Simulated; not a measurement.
# GeH2 (triplet): correlated methods under varied settings at scale of all distances = 1.287, part 2 of 2

Gaussian basis; the settings change from run to run.

## (7) CCSD on UHF/6-31G*

Input file in.yaml:

```yaml
crystal:
  periodic: [false, false, false]
  atoms:
    - {symbol: Ge, position_ang: [0.000000, -0.026753, 0.000000]}
    - {symbol: H, position_ang: [0.000000, 0.964004, -1.717374]}
    - {symbol: H, position_ang: [0.000000, 0.964004, 1.717374]}
basis:
  gaussian: {orbitals: "6-31G*"}
magnetization: {spin_polarized: true, initial_magnetization: 2}
correlation: {method: ccsd, electrons: outside_noble_gas}
output: {forces: true}
```

The run is started by

```console
dft run in.yaml --threads 1 --pin off --events-out ev --progress --plain --max-ram 2393MiB
```

The log of the run:

```text
Functional definition: HF
  name "HF"
  cite "Fock, Z. Phys. 61, 126 (1930) doi:10.1007/BF01340294"
  parent pbe
  exchange = exact_x
  correlation = 0
374 factors; integrals over basis functions are off by at most 5.1e-4 eV
mean field evaluation 1: about -56493.1013 eV, gradient 5.1e0 eV
mean field evaluation 2: about -56493.1058 eV, gradient 5.2e0 eV
mean field evaluation 4: about -56493.6214 eV, gradient 1.3e0 eV
mean field evaluation 8: about -56493.6505 eV, gradient 7.2e-3 eV
mean field evaluation 16: about -56493.6140 eV, gradient 1.3e0 eV
mean field evaluation 32: about -56490.8023 eV, gradient 6.3e0 eV
mean field evaluation 64: about -56491.3547 eV, gradient 3.2e0 eV
mean field -56493.65047478 eV, -2076.1033621765 hartree, gradient 1.4e-6 eV, S^2 2.071403; 4 other end points of the search recorded, 0 dependent functions left out
determinant -56493.65047478 eV, -2076.1033621765 hartree, with singles and doubles -56496.10295461 eV, -2076.1934891478 hartree
determinant -56491.64616407 eV, -2076.0297051164 hartree, with singles and doubles -56493.95537892 eV, -2076.1145671971 hartree
determinant -56491.52808698 eV, -2076.0253658634 hartree, with singles and doubles -56493.88486299 eV, -2076.1119757846 hartree
14 core orbitals not correlated: weight in the atoms' cores, before any rotation towards them, 1.000 or more for the frozen orbitals, at most 0.000 for the correlated occupied ones
reference -56493.65047478 eV, -2076.1033621765 hartree; 4, 2 occupied and 21, 23 virtual orbitals, 374 factors
second order -1.61757849 eV of doubles, -0.00000000 eV of singles
cycle   1  -2.44923486 eV  change   -3.0e-2 eV  update   1.6e-2
cycle   2  -2.45499704 eV  change   -5.8e-3 eV  update   5.7e-3
cycle   3  -2.45830027 eV  change   -3.3e-3 eV  update   1.9e-3
cycle   4  -2.45943798 eV  change   -1.1e-3 eV  update   6.2e-4
cycle   5  -2.45985430 eV  change   -4.2e-4 eV  update   2.5e-4
cycle   6  -2.46005621 eV  change   -2.0e-4 eV  update   9.9e-5
cycle   7  -2.46010686 eV  change   -5.1e-5 eV  update   2.9e-5
cycle   8  -2.46012138 eV  change   -1.5e-5 eV  update   1.1e-5
cycle   9  -2.46012426 eV  change   -2.9e-6 eV  update   5.5e-6
cycle  10  -2.46012415 eV  change    1.1e-7 eV  update   2.4e-6
cycle  11  -2.46012374 eV  change    4.1e-7 eV  update   9.1e-7
cycle  12  -2.46012375 eV  change   -1.1e-8 eV  update   3.7e-7
the calculation of the forces begins
mean field evaluation 96: about -56493.6433 eV, gradient 5.0e-2 eV
Total energy: -56496.11059853 eV, -2076.1937700568 hartree
Atom 0 at     0.000000    -0.026753     0.000000 Å, force    -0.000000     2.139726     0.000000 eV/Å
Atom 1 at     0.000000     0.964004    -1.717374 Å, force     0.000000    -1.069863     1.956709 eV/Å
Atom 2 at     0.000000     0.964004     1.717374 Å, force    -0.000000    -1.069863    -1.956710 eV/Å
Dipole moment:     0.000000    -0.071288    -0.000000 e Å
```

Wall time 1.8 s (1 thread of Arm Neoverse V1, shared host).

From the report: ⟨S²⟩ of the determinant 2.071 (pure triplet: 2.00); correlation -2.4601 eV; T1 0.043; largest double amplitude 0.10.

## (8) BCCD on ROHF/cc-pVDZ

Input file in.yaml:

```yaml
crystal:
  periodic: [false, false, false]
  atoms:
    - {symbol: Ge, position_ang: [0.000000, -0.026753, 0.000000]}
    - {symbol: H, position_ang: [0.000000, 0.964004, -1.717374]}
    - {symbol: H, position_ang: [0.000000, 0.964004, 1.717374]}
basis:
  gaussian: {orbitals: cc-pVDZ}
magnetization: {spin_polarized: false, initial_magnetization: 2}
correlation: {method: bccd, electrons: valence}
```

Launched as before.

The log of the run:

```text
Functional definition: HF
  name "HF"
  cite "Fock, Z. Phys. 61, 126 (1930) doi:10.1007/BF01340294"
  parent pbe
  exchange = exact_x
  correlation = 0
417 factors; integrals over basis functions are off by at most 1.1e-3 eV
mean field evaluation 1: about -56500.0122 eV, gradient 5.6e0 eV
mean field evaluation 2: about -56500.0126 eV, gradient 5.6e0 eV
mean field evaluation 4: about -56500.4303 eV, gradient 9.9e-1 eV
mean field evaluation 8: about -56500.4617 eV, gradient 1.8e-3 eV
mean field evaluation 16: about -56500.4585 eV, gradient 1.3e-1 eV
mean field evaluation 32: about -56497.4946 eV, gradient 4.2e-2 eV
mean field evaluation 64: about -56497.4945 eV, gradient 8.8e-4 eV
mean field -56500.46172046 eV, -2076.3536708384 hartree, gradient 8.4e-6 eV, S^2 2.000000; 2 other end points of the search recorded, 0 dependent functions left out
determinant -56500.46172046 eV, -2076.3536708384 hartree, with singles and doubles -56503.81062415 eV, -2076.4767407789 hartree
determinant -56498.09254804 eV, -2076.2666053577 hartree, with singles and doubles -56501.75871621 eV, -2076.4013345530 hartree
determinant -56497.49454527 eV, -2076.2446291615 hartree, with singles and doubles -56501.55611464 eV, -2076.3938890826 hartree
9 core orbitals not correlated: weight in the atoms' cores, before any rotation towards them, 1.000 or more for the frozen orbitals, at most 0.000 for the correlated occupied ones
reference -56500.46172046 eV, -2076.3536708384 hartree; 9, 7 occupied and 19, 21 virtual orbitals, 417 factors
second order -2.51941445 eV of doubles, -0.06954086 eV of singles
cycle   1  -3.34972098 eV  change   -8.2e-4 eV  update   7.5e-3
cycle   2  -3.34845404 eV  change    1.3e-3 eV  update   3.1e-3
cycle   3  -3.34632774 eV  change    2.1e-3 eV  update   2.2e-3
cycle   4  -3.34662319 eV  change   -3.0e-4 eV  update   9.3e-4
cycle   5  -3.34658309 eV  change    4.0e-5 eV  update   2.5e-4
cycle   6  -3.34666439 eV  change   -8.1e-5 eV  update   1.2e-4
cycle   7  -3.34667444 eV  change   -1.0e-5 eV  update   6.1e-5
cycle   8  -3.34668410 eV  change   -9.7e-6 eV  update   2.1e-5
cycle   9  -3.34667677 eV  change    7.3e-6 eV  update   6.3e-6
Total energy: -56503.80839723 eV, -2076.4766589413 hartree
```

It took 1.7 s on 1 thread of Arm Neoverse V1, shared host.

From the report: correlation -3.3467 eV; largest double amplitude 0.11.

## (9) NEVPT4(SD)(6,6)/cc-pVDZ

Edit in.yaml of step 8 so:

```diff
@@ -9,2 +9,3 @@
 magnetization: {spin_polarized: false, initial_magnetization: 2}
-correlation: {method: bccd, electrons: valence}
+correlation: {method: fic_nevpt4_sd, electrons: outside_noble_gas, active_space: {window: {electrons: 6, orbitals: 6}, states: [{multiplicity: 3, weights: [1, 1, 0.5]}, {multiplicity: 5, weights: [1]}]}}
+accuracy: high
```

Same command.

The log of the run:

```text
Functional definition: HF
  name "HF"
  cite "Fock, Z. Phys. 61, 126 (1930) doi:10.1007/BF01340294"
  parent pbe
  exchange = exact_x
  correlation = 0
709 factors; integrals over basis functions are off by at most 4.4e-9 eV
mean field evaluation 1: about -56500.0077 eV, gradient 5.6e0 eV
mean field evaluation 2: about -56500.0142 eV, gradient 5.6e0 eV
mean field evaluation 4: about -56500.4299 eV, gradient 9.9e-1 eV
mean field evaluation 8: about -56500.4609 eV, gradient 1.4e-1 eV
mean field evaluation 16: about -56500.4618 eV, gradient 9.9e-9 eV
mean field -56500.46175658 eV, -2076.3536721658 hartree, gradient 9.9e-9 eV, S^2 2.000000; 0 other end points of the search recorded, 0 dependent functions left out
reference -56500.46175658 eV, -2076.3536721658 hartree; 18, 16 occupied and 19, 21 virtual orbitals, 709 factors
state -56501.76387415 eV, -2076.4015241038 hartree
state -56499.56038416 eV, -2076.3205473404 hartree
state -56499.44162048 eV, -2076.3161828555 hartree
state -56501.76387415 eV, -2076.4015241038 hartree; corrected -56503.46084040 eV, -2076.4638864633 hartree
state -56499.56038416 eV, -2076.3205473404 hartree; corrected -56501.45762429 eV, -2076.3902696293 hartree
state -56499.44162048 eV, -2076.3161828555 hartree; corrected -56501.32929758 eV, -2076.3855537095 hartree
state -56497.95860475 eV, -2076.2616830329 hartree
state -56497.95860475 eV, -2076.2616830329 hartree; corrected -56499.57418889 eV, -2076.3210546548 hartree
Total energy: -56501.47351496 eV, -2076.3908536006 hartree
```

Run time: 1.9 s. Hardware: 1 thread of Arm Neoverse V1, shared host.

From the report: 104 determinants; active occupations (of the averaged states) 1.95, 1.51, 1.12, 0.72, 0.60, 0.09.

## (10) CCSD(T) on UHF/x2c-TZVPPall

Input file in.yaml:

```yaml
crystal:
  periodic: [false, false, false]
  atoms:
    - {symbol: Ge, position_ang: [0.000000, -0.026753, 0.000000]}
    - {symbol: H, position_ang: [0.000000, 0.964004, -1.717374]}
    - {symbol: H, position_ang: [0.000000, 0.964004, 1.717374]}
basis:
  gaussian: {orbitals: x2c-TZVPPall}
magnetization: {spin_polarized: true, initial_magnetization: 2}
correlation: {method: ccsd_t, electrons: outside_noble_gas}
accuracy: high
output: {forces: true}
```

Launched as before.

The log of the run:

```text
Functional definition: HF
  name "HF"
  cite "Fock, Z. Phys. 61, 126 (1930) doi:10.1007/BF01340294"
  parent pbe
  exchange = exact_x
  correlation = 0
1061 factors; integrals over basis functions are off by at most 4.7e-9 eV
mean field evaluation 1: about -57092.3471 eV, gradient 5.8e0 eV
mean field evaluation 2: about -57092.3499 eV, gradient 5.8e0 eV
mean field evaluation 4: about -57092.9207 eV, gradient 1.9e0 eV
mean field evaluation 8: about -57092.9768 eV, gradient 1.9e-1 eV
mean field evaluation 16: about -57092.9796 eV, gradient 4.7e-8 eV
mean field evaluation 32: about -57092.9796 eV, gradient 4.7e-8 eV
mean field evaluation 64: about -57091.1766 eV, gradient 2.4e-1 eV
mean field evaluation 96: about -57089.4376 eV, gradient 3.6e-4 eV
mean field -57092.97962651 eV, -2098.1283022626 hartree, gradient 4.7e-8 eV, S^2 2.087229; 4 other end points of the search recorded, 0 dependent functions left out
determinant -57092.97962651 eV, -2098.1283022626 hartree, with singles and doubles -57096.20286664 eV, -2098.2467541526 hartree
determinant -57091.17790106 eV, -2098.0620900737 hartree, with singles and doubles -57094.24903180 eV, -2098.1749520468 hartree
determinant -57091.01992880 eV, -2098.0562847001 hartree, with singles and doubles -57093.96666263 eV, -2098.1645751710 hartree
14 core orbitals not correlated: weight in the atoms' cores, before any rotation towards them, 1.000 or more for the frozen orbitals, at most 0.000 for the correlated occupied ones
reference -57092.97962651 eV, -2098.1283022626 hartree; 4, 2 occupied and 58, 60 virtual orbitals, 1061 factors
second order -2.32794638 eV of doubles, -0.00000000 eV of singles
cycle   1  -3.13839544 eV  change   -1.7e-1 eV  update   2.0e-2
cycle   2  -3.14803444 eV  change   -9.6e-3 eV  update   5.7e-3
cycle   3  -3.15011776 eV  change   -2.1e-3 eV  update   2.1e-3
cycle   4  -3.15142692 eV  change   -1.3e-3 eV  update   7.4e-4
cycle   5  -3.15186224 eV  change   -4.4e-4 eV  update   2.9e-4
cycle   6  -3.15212242 eV  change   -2.6e-4 eV  update   1.3e-4
cycle   7  -3.15224396 eV  change   -1.2e-4 eV  update   5.1e-5
cycle   8  -3.15226593 eV  change   -2.2e-5 eV  update   1.6e-5
cycle   9  -3.15227067 eV  change   -4.7e-6 eV  update   6.9e-6
cycle  10  -3.15227227 eV  change   -1.6e-6 eV  update   3.4e-6
cycle  11  -3.15227291 eV  change   -6.4e-7 eV  update   1.6e-6
cycle  12  -3.15227332 eV  change   -4.1e-7 eV  update   6.3e-7
cycle  13  -3.15227331 eV  change    9.4e-9 eV  update   2.2e-7
cycle  14  -3.15227332 eV  change   -3.8e-9 eV  update   9.6e-8
cycle  15  -3.15227326 eV  change    5.6e-8 eV  update   5.1e-8
cycle  16  -3.15227327 eV  change   -6.4e-9 eV  update   3.0e-8
cycle  17  -3.15227309 eV  change    1.8e-7 eV  update   9.3e-8
cycle  18  -3.15227295 eV  change    1.4e-7 eV  update   4.6e-8
cycle  19  -3.15227291 eV  change    4.6e-8 eV  update   1.5e-8
cycle  20  -3.15227290 eV  change    8.3e-9 eV  update   4.2e-9
cycle  21  -3.15227290 eV  change    2.5e-9 eV  update   1.8e-9
cycle  22  -3.15227289 eV  change   9.3e-10 eV  update  8.1e-10
cycle  23  -3.15227289 eV  change   1.0e-10 eV  update  4.1e-10
perturbative correction -0.11993141 eV, -0.0044073981 hartree
the calculation of the forces begins
Total energy: -57096.25183081 eV, -2098.2485535529 hartree
Relativity: scalar
Atom 0 at     0.000000    -0.026753     0.000000 Å, force    -0.000000     2.247186     0.000000 eV/Å
Atom 1 at     0.000000     0.964004    -1.717374 Å, force    -0.000000    -1.123593     2.024807 eV/Å
Atom 2 at     0.000000     0.964004     1.717374 Å, force     0.000000    -1.123593    -2.024807 eV/Å
Dipole moment:    -0.000000    -0.111104    -0.000000 e Å
```

It took 22 s on 1 thread of Arm Neoverse V1, shared host; peak memory 0.54 GiB.

From the report: ⟨S²⟩ of the determinant 2.087 (pure triplet: 2.00); correlation -3.2722 eV; T1 0.044; largest double amplitude 0.09.

## (11) The runs in one table

Where basis and cores are those of an earlier FCI/cc-pVDZ run (-56503.5091 eV), and the state is the same kind, the miss against it is given.

| level | correlated | functions | energy (eV) | from FCI (meV) | time |
| --- | --- | --- | --- | --- | --- |
| MP2 on ROHF/cc-pVDZ | all | 37 | -56503.2843 |  | 0.9 s |
| CCSD on UHF/def2-SVP | outside noble gas | 42 | -56497.0478 |  | 0.84 s |
| CISDT/cc-pVDZ (relativity set) | outside noble gas | 37 | -56969.1579 |  | 2.8 s |
| BCCD(T) on UHF/cc-pVDZ | valence | 37 | -56503.9327 |  | 4.2 s |
| CASSCF(4,8)/cc-pVDZ |  | 37 | -56501.6243 | 1884.8 | 8.5 s |
| CCSD on UHF/6-31G* | outside noble gas | 39 | -56496.1106 |  | 1.8 s |
| BCCD on ROHF/cc-pVDZ | valence | 37 | -56503.8084 |  | 1.7 s |
| NEVPT4(SD)(6,6)/cc-pVDZ (mean of several states) | outside noble gas | 37 | -56501.4735 |  | 1.9 s |
| CCSD(T) on UHF/x2c-TZVPPall | outside noble gas | 76 | -57096.2518 |  | 22 s |

## (12) Results

What follows sums up all 2 parts.

| quantity | value |
| --- | --- |
| runs | 9 |
| quickest | CCSD on UHF/def2-SVP, 0.84 s |
| slowest | CCSD(T) on UHF/x2c-TZVPPall, 22 s |

In words: Total energies in different bases, with other cores or another treatment of relativity can't be set against each other. CCSD(T) on UHF/x2c-TZVPPall took 26 times as long as CCSD on UHF/def2-SVP; the jobs differ in more than the method. Hartree-Fock, CASSCF and CASCI lack dynamic correlation by design.
